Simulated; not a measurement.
**TaRh3: the effect of functional**

Crystal: TaRh3.

```xyz
4
Lattice="3.8600 0.0000 0.0000 0.0000 3.8600 0.0000 0.0000 0.0000 3.8600" Properties=species:S:1:pos:R:3 pbc="T T T"
Ta    0.0000    0.0000    0.0000
Rh    1.9300    1.9300    0.0000
Rh    1.9300    0.0000    1.9300
Rh    0.0000    1.9300    1.9300
```

Alike in all runs:

- Program: an electronic-structure code
- Task: band structure
- Potentials or basis: built-in PAW
- k mesh: 4 × 4 × 4
- Occupations: fermi-dirac, width 0.05 eV
- Spin: no spin polarisation

```csv
functional,cutoff,pressure (GPa)
LDA,420 eV (not typed: the program's choice for these potentials),?
PBEsol,420 eV (not typed: the program's choice for these potentials),-3.3
r2SCAN,500 eV (not typed: the program's choice for these potentials),0.6
```

What does the run with functional LDA give?

Pressure -9.2 GPa.

Caveats: all runs use coarse meshes; the PAW data sets come from PBE, with cores solved anew for the run's functional, which leaves a small shift of forces and pressure.

Wall times with 4 atoms in the input: PBEsol band structure, 3.6 s; LDA band structure, 5.7 s; r2SCAN band structure, 6.9 s. They ran on 2 threads of Arm Neoverse V1. Each time covers all that its run computed. The hosts were shared, and the program was a development build.
